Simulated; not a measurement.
# RbSr3 (I4/mmm): comparison of functionals at one structure

How far apart do the functionals lie for RbSr3 (I4/mmm) at one structure? Wanted for RbSr3 (I4/mmm): a comparison of functionals at one structure.

All numbers are computed with the Python package of the program. The levels of theory stand in the script.

**1. The structure**

Symmetry: I4/mmm, No. 139, tetragonal system. The conventional cell has a = 6.181 Å, b = 6.181 Å, c = 12.752 Å, α = 90.00°, β = 90.00°, γ = 90.00°. Rb (site symmetry 4/mmm) has 12 Sr at 4.37 to 4.44 Å in its first shell of neighbours. Sr (site symmetry -4m2) has 8 Sr at 4.37 to 4.44 Å and 4 Rb at 4.44 Å in its first shell of neighbours. Sr (site symmetry 4/mmm) is surrounded by 4 Rb at 4.37 Å and 8 Sr at 4.44 Å.

The script holds or builds the structure itself.

**2. Script**

rbsr3.py reads:

```python
'''One structure of RbSr3 under several functionals.'''

import warnings

import dft
import pandas as pd

SETTINGS = {
    'cutoff': 470,
    'kmesh': (3, 3, 3),
    'smearing': 'Gaussian',
    'smearing_width': 0.2,
    'tolerance': 1e-05,
}

warnings.simplefilter('ignore', dft.DeckWarning)

crystal = (
    dft.Lattice.from_parameters(6.181298, 6.181298, 12.75201, alpha=90, beta=90, gamma=90)
    .space_group(139, hermann_mauguin='I4/mmm')
    .atom('Rb', [0.0, 0.0, 0.0])
    .atom('Sr', [0.0, 0.5, 0.25])
    .atom('Sr', [0.5, 0.5, 0.0])
    .primitive()
)

calc = (
    crystal.calculation()
    .basis(SETTINGS['cutoff'])
    .accuracy('low')
    .kpoints(mesh=SETTINGS['kmesh'], shift=0.5)
    .occupations(SETTINGS['smearing'], width=SETTINGS['smearing_width'])
    .mixing('broyden', preconditioner='none')
    .scf(tolerance=SETTINGS['tolerance'])
    .forces()
    .stress()
)

rows = []
for value in ['blyp', 'lda', 'pbesol']:
    summary = calc.functional(value).run().report
    rows.append((value, summary['free_energy_ev'] / len(summary['lattice']['sites']), summary['n_iterations'], sum(summary['stress_gpa'][i][i] for i in range(3)) / 3, max(abs(f) for row in summary['forces_ev_ang'] for f in row), summary['n_kpoints']))

table = pd.DataFrame(rows, columns=['functional', 'F/atom (eV)', 'iterations', 'P (GPa)', 'max component (eV/A)', 'k-points'])
print(table.round(5).to_string(index=False))
```

**3. The calls as engine input**

The engine receives this input (first run):

```yaml
crystal:
  lattice:
    a: 6.181298
    b: 6.181298
    c: 12.75201
    alpha: 90.0
    beta: 90.0
    gamma: 90.0
  space_group: 139
  setting:
    hermann_mauguin: I4/mmm
  atoms:
    - { symbol: Rb, position: [0.0, 0.0, 0.0] }
    - { symbol: Sr, position: [0.0, 0.5, 0.25] }
    - { symbol: Sr, position: [0.5, 0.5, 0.0] }
  reduce_to_primitive: true
accuracy: low
basis:
  ecutwfc: 470.0
kpoints:
  mp_grid:
    grid: [3, 3, 3]
    shift: [0.5, 0.5, 0.5]
hamiltonian:
  xc: blyp
scf:
  convergence:
    dr2_threshold: 1.0e-05
  mixing:
    algorithm: broyden
    preconditioner: none
  occupations:
    method: gaussian
    width: 0.2
output:
  forces: true
  stress: true
```

**4. Launch**

The run is started by

```console
$ python rbsr3.py
```

The program printed:

```text
functional  F/atom (eV)  iterations  P (GPa)  max component (eV/A)  k-points
      blyp  -3487.27207           6  0.39794                   0.0         6
       lda  -3375.79526           5 -0.99995                   0.0         6
    pbesol  -3423.29259           5 -0.42060                   0.0         6
```

Run time: 11 s. Hardware: 1 thread of Arm Neoverse V1, shared host; peak memory 0.59 GiB.

**5. Inputs of later runs**

The engine's inputs for the other runs:

Run 2, against run 1:

```diff
@@ -25 +25 @@
-  xc: blyp
+  xc: lda
```

Run 3, against run 1:

```diff
@@ -25 +25 @@
-  xc: blyp
+  xc: pbesol
```

**6. Run by run**

One row for each of the 3 runs:

```
run  functional  energy (eV/atom)  pressure (GPa)  SCF cycles  CPU time (s)
  1        blyp        -3487.2721            0.40           6           3.9
  2         lda        -3375.7953           -1.00           5           2.4
  3      pbesol        -3423.2926           -0.42           5           3.3
```

Energies are free energies F = E - TS of the smeared occupations. Totals under unlike functionals or potentials can't be compared directly.

**7. What came out**

| quantity | value |
| --- | --- |
| runs compared | 3 |
| pressure at this cell | -1.0 (lda) to 0.4 GPa (blyp) |

**Reading.** From lowest to highest: LDA (-1.0 GPa), PBEsol (-0.4 GPa) and BLYP (0.4 GPa). At a fixed cell a lower pressure usually means a smaller equilibrium volume, so LDA prefers the smallest cell and BLYP the largest. Notes:
- For a metal this k-point mesh is coarse: on a finer one energies can move by several to tens of meV an atom and pressures by half a GPa or more, differences at one mesh by less.
- The free energy holds a sizeable smearing term, which stands for no physical temperature.
- The program warned that this SCF threshold is loose for forces or stresses.
- Forces vanish by symmetry here and test nothing.
- Pressure is positive in compression.
- The structure comes from a database of computed cells and needn't be a stable or known phase.
- Total energies of different functionals can't be compared; pressures, moments and gaps at this one structure can.
- The script silences the warnings on its input, which a real study should read.
